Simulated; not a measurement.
# ZrB2: stress in a strained cell

Aim: deform ZrB2 (zz strain of -3 %) and compute stress, forces and field gradients with LAPW, PAW and all-electron datasets made for the crystal.

Program: an electronic-structure code. Level of theory: DFT LDA, scalar-relativistic. These are calculated values, not measurements.

## 1. The structure to begin with

It takes space group P6/mmm (No. 191, hexagonal). Conventional cell: a = 3.165 Å, b = 3.165 Å, c = 3.520 Å, α = 90.00°, β = 90.00°, γ = 120.00°. Zr (site symmetry 6/mmm) has 12 B at 2.54 Å as nearest neighbours. B (site symmetry -6m2) is surrounded by 3 B at 1.83 Å and 6 Zr at 2.54 Å.

Coordinates:

```xyz
3
Lattice="3.1650 0.0000 0.0000 -1.5825 2.7410 0.0000 0.0000 0.0000 3.5200" Properties=species:S:1:pos:R:3 pbc="T T T"
Zr    0.0000    0.0000    0.0000
B     0.0000    1.8273    1.7600
B     1.5825    0.9137    1.7600
```

Atoms are numbered in the order of the input: Zr1, B2, B3.

## 2. After the deformation

Space group P6/mmm before, P6/mmm after.

## 3. Full-potential LAPW

The input, input.yaml:

```yaml
crystal:
  lattice:
    - [3.1649998255, 0.0, 0.0]
    - [-1.5824999128, 2.7409702519, 0.0]
    - [0.0, 0.0, 3.4144]
  atoms:
    - { symbol: Zr, position: [0.0, 0.0, 0.0] }
    - { symbol: B, position: [0.3333333333, 0.6666666667, 0.5] }
    - { symbol: B, position: [0.6666666667, 0.3333333333, 0.5] }
kpoints:
  mp_grid: { grid: [12, 12, 9] }
  band_path:
    path:
      - [0.0, 0.0, 0.0]
      - [0.5, 0.0, 0.0]
      - [0.3333333333, 0.3333333333, 0.0]
      - [0.0, 0.0, 0.0]
      - [0.0, 0.0, 0.5]
      - [0.5, 0.0, 0.5]
      - [0.3333333333, 0.3333333333, 0.5]
      - [0.0, 0.0, 0.5]
      - [0.5, 0.0, 0.5]
    npoints: 5
scf:
  occupations: { method: fermi_dirac, width: 0.05 }
hamiltonian:
  xc: lda
  pseudopotentials: { kind: all_electron, lapw: { basis_error: 0.001 } }
output:
  forces: true
  stress: true
  eigenvalues: true
```

Started as:

```sh
> dft run input.yaml --threads 1 --pin off --max-ram 6144MiB --backend cpu --events-out ev --progress --plain --runs-dir out
```

Standard output, cut to the lines that bear on the results:

```text
LAPW: plane waves up to 8.671 Å⁻¹, error target 1.0e-3 eV per atom; small_component_spin mean_spin; B in spheres of 0.914 Å, 5 of its electrons in bands, Dirac shells []; Zr in spheres of 1.234 Å, 30 of its electrons in bands, Dirac shells []
[...]
Pseudopotentials: kind: all_electron
Pseudopotential: Zr, LAPW, valence charge 30, Koelling and Harmon's equation, gaussian nucleus
Pseudopotential: B, LAPW, valence charge 5, Koelling and Harmon's equation, gaussian nucleus
Functional definition: SPW92
[...]
Crystal: 3 atoms, lattice volume = 29.621 Å³
Basis set: ecut = 286.4491370086503 eV, 327 PW (Γ), exchange–correlation at level 2
Bands: 24, of which v1, the nominal top of the filled ones, is band 20 counted from 1 (19 counted from 0)
Symmetry: 24 space group operations
Space group: P6/mmm (ITA 191), of the structure as read, at distance tolerance 3.1e-5 Å
k-points: 95 of 1296
[...]
SCF iter   1: F=—  HF=-99165.458269 eV  |F-HF|=—  |Δ(HF+E_count)|=         —  Δρ=7.47e-2  dr2=3.17e0  ethr=7.93e-3  ⟨swp⟩=2.0  Hψ=14992  notcnv=0
[...]
SCF iter   7: F=-99164.282754 eV  HF=-99164.282754 eV  |F-HF|=5.14e-9  |Δ(HF+E_count)|=   8.14e-8  Δρ=3.31e-6  dr2=4.27e-9  ethr=4.23e-10  ⟨swp⟩=2.8  Hψ=6557  notcnv=0
[...]
NSCF: frozen V_eff on 41 k-points
SCF converged after 7 iterations
Free energy (F): -99164.282754 eV
[...]
E sigma→0 (E₀):  -99164.281599 eV
Entropy (-TS):   -0.002310 eV (-0.770 meV/atom)
Fermi energy:    17.760909 eV
[...]
--- Forces (eV/Å), atoms counted from 1 ---
  atom   1  Zr     0.00000000    -0.00000000     0.00000000
  atom   2  B      0.00000000    -0.00000000     0.00000000
  atom   3  B     -0.00000000     0.00000000     0.00000000
[...]
--- Stress (GPa, compression-positive) ---
       -3.878048       0.000000       0.000000
        0.000000      -3.878048       0.000000
        0.000000       0.000000       7.718538
  P = ⅓ Tr σ = -0.0125 GPa (-0.125 kbar)
--- Band table (eV; the first three rows and the last of 95) ---
  k-point 0: bands = ["-379.1330", "-292.7367", "-292.7223", "-292.7223", "-153.3624", "-153.3520", "-150.5470", "-150.5442", "-150.5442", "-150.5329", "-150.5329", "-30.6241", "-8.8614", "-8.3240", "-8.3240", "4.9939", "14.7657", "14.7657", "15.0992", "15.6778", "21.2310", "21.2310", [...]
[...]
```

Run time: 17 s. Hardware: 1 thread of Arm Neoverse V2, shared host; peak memory 0.37 GiB.

Read from it: pressure -0.01 GPa; no gap.

## 4. PAW with frozen cores

The input, input.yaml:

```yaml
crystal:
  lattice:
    - [3.1649998255, 0.0, 0.0]
    - [-1.5824999128, 2.7409702519, 0.0]
    - [0.0, 0.0, 3.4144]
  atoms:
    - { symbol: Zr, position: [0.0, 0.0, 0.0] }
    - { symbol: B, position: [0.3333333333, 0.6666666667, 0.5] }
    - { symbol: B, position: [0.6666666667, 0.3333333333, 0.5] }
kpoints:
  mp_grid: { grid: [12, 12, 9] }
scf:
  occupations: { method: fermi_dirac, width: 0.05 }
hamiltonian:
  xc: lda
  pseudopotentials: { kind: paw }
output:
  forces: true
  stress: true
  eigenvalues: true
  efg: { contact_densities: true }
```

Started as:

```sh
> dft run input.yaml --threads 1 --pin off --max-ram 6144MiB --backend cpu --events-out ev --progress --plain --runs-dir out
```

Standard output, cut to the lines that bear on the results:

```text
Zr: output.efg is read without spin–orbit coupling, which moves field gradients at and beside such atoms by some per cent and up to a factor of two; PAW files take it under magnetization.noncollinear and magnetization.spin_orbit
[...]
Pseudopotentials: kind: paw
Pseudopotential: Zr, paw, valence charge 12, recommended cutoff 420 eV (normal)
Pseudopotential: B, paw, valence charge 3, recommended cutoff 420 eV (normal)
[... 1 set-up line as earlier in the session ...]
[...]
Crystal: 3 atoms, lattice volume = 29.621 Å³
Basis set: ecut = 420 eV, 563 PW (Γ)
Bands: 13, of which v1, the nominal top of the filled ones, is band 9 counted from 1 (8 counted from 0)
[... 2 set-up lines as earlier in the session ...]
k-points: 95 of 1296
[...]
--- Stress (GPa, compression-positive) ---
       -3.855451       0.000000       0.000000
        0.000000      -3.855451       0.000000
        0.000000       0.000000       7.674865
  P = ⅓ Tr σ = -0.0120 GPa (-0.120 kbar)
--- PAW observables at the nuclei: V_zz in 10²¹ V/m², potentials from the cell's mean, atoms counted from 1 ---
  atom   1  Zr V_zz =    +4.240145   η = 0.0000   by run symmetry: allowed
            electrostatic potential = -5931.452431 V   contact ρ = 488369.725294 e/Å³
  atom   2  B  V_zz =    -0.102463   η = 0.0000   by run symmetry: allowed
            electrostatic potential = -333.558798 V   contact ρ = 475.423548 e/Å³
  atom   3  B  V_zz =    -0.102463   η = 0.0000   by run symmetry: allowed
            electrostatic potential = -333.558798 V   contact ρ = 475.423548 e/Å³
--- Band table (eV; the first three rows and the last of 95) ---
  k-point 0: bands = ["-32.1756", "-10.4118", "-9.8734", "-9.8734", "3.4486", "13.2232", "13.2232", "13.5543", "14.1342", "19.6838", "19.6838", "20.7585", "20.7585"]
[...]
```

Wall time 2.9 s (1 thread of Arm Neoverse V2, shared host); peak memory 0.35 GiB.

Read from it: pressure -0.01 GPa; no gap; Vzz Zr1 4.24 (η = 0.00), B2 -0.10 (η = 0.00) (10²¹ V/m²).

## 5. All-electron PAW on datasets made for the crystal

Edit input.yaml of step 4 so:

```diff
@@ -15,3 +15,3 @@
   xc: lda
-  pseudopotentials: { kind: paw }
+  pseudopotentials: { kind: all_electron, datasets: crystal }
 output:
```

Started as:

```sh
> dft run input.yaml --threads 1 --pin off --max-ram 6144MiB --backend cpu --events-out ev --progress --plain --runs-dir out
```

Standard output, cut to the lines that bear on the results:

```text
[...]
Zr: output.efg is read without spin–orbit coupling, which moves field gradients at and beside such atoms by some per cent and up to a factor of two; PAW files take it under magnetization.noncollinear and magnetization.spin_orbit
[...]
[... 1 set-up line as earlier in the session ...]
Pseudopotential: Zr, paw, valence charge 12, recommended cutoff 320 eV (normal), Koelling and Harmon's equation, gaussian nucleus
Pseudopotential: B, paw, valence charge 3, recommended cutoff 320 eV (normal), Koelling and Harmon's equation, gaussian nucleus
[... 1 set-up line as earlier in the session ...]
[...]
Crystal: 3 atoms, lattice volume = 29.621 Å³
Basis set: ecut = 320 eV, 387 PW (Γ)
Bands: 13, of which v1, the nominal top of the filled ones, is band 9 counted from 1 (8 counted from 0)
[... 2 set-up lines as earlier in the session ...]
[...]
  atom   3  B      0.00000000     0.00000000     0.00000000
[...]
--- Stress (GPa, compression-positive) ---
       -3.877712       0.000000       0.000000
        0.000000      -3.877712       0.000000
        0.000000       0.000000       7.720299
  P = ⅓ Tr σ = -0.0117 GPa (-0.117 kbar)
--- PAW observables at the nuclei: V_zz in 10²¹ V/m², potentials from the cell's mean, atoms counted from 1 ---
  atom   1  Zr V_zz =    +4.277055   η = 0.0000   by run symmetry: allowed
            electrostatic potential = -5927.279294 V   contact ρ = 488426.616891 e/Å³
  atom   2  B  V_zz =    -0.072535   η = 0.0000   by run symmetry: allowed
            electrostatic potential = -331.585540 V   contact ρ = 475.454122 e/Å³
  atom   3  B  V_zz =    -0.072535   η = 0.0000   by run symmetry: allowed
            electrostatic potential = -331.585540 V   contact ρ = 475.454122 e/Å³
--- Band table (eV; the first three rows and the last of 95) ---
  k-point 0: bands = ["-30.6240", "-8.8612", "-8.3240", "-8.3240", "4.9939", "14.7656", "14.7656", "15.0992", "15.6777", "21.2309", "21.2309"]
[...]
```

Run time: 7.7 s. Hardware: 1 thread of Arm Neoverse V2, shared host; peak memory 0.45 GiB.

In short: pressure -0.01 GPa; no gap; Vzz Zr1 4.28 (η = 0.00), B2 -0.07 (η = 0.00) (10²¹ V/m²).

## 6. Side by side

Stress (GPa, compression positive):

| method | xx | yy | zz | yz | xz | xy |
| --- | --- | --- | --- | --- | --- | --- |
| LAPW | -3.88 | -3.88 | 7.72 | 0.00 | 0.00 | 0.00 |
| PAW | -3.86 | -3.86 | 7.67 | 0.00 | 0.00 | 0.00 |
| crystal datasets | -3.88 | -3.88 | 7.72 | 0.00 | 0.00 | 0.00 |

| method | pressure (GPa) | Vzz Zr1 (10²¹ V/m²) | Vzz B2 (10²¹ V/m²) | SCF cycles, all passes |
| --- | --- | --- | --- | --- |
| LAPW | -0.01 | – | – | 7 |
| PAW | -0.01 | 4.24 | -0.10 | 6 |
| crystal datasets | -0.01 | 4.28 | -0.07 | 8 |

## 7. Outcome

| quantity | value |
| --- | --- |
| pressure | LAPW -0.01, PAW -0.01, crystal datasets -0.01 GPa |
| largest shear or deviatoric stress (LAPW) | 7.73 GPa |

The largest part of the stress beyond the pressure is 7.73 GPa in size, in the zz component; the atoms are carried along and not relaxed. No run of the undeformed cell stands beside it, so the pressure holds what the given cell had before the change. PAW: stress within 0.04 GPa of LAPW. Crystal datasets: stress within 0.01 GPa of LAPW.
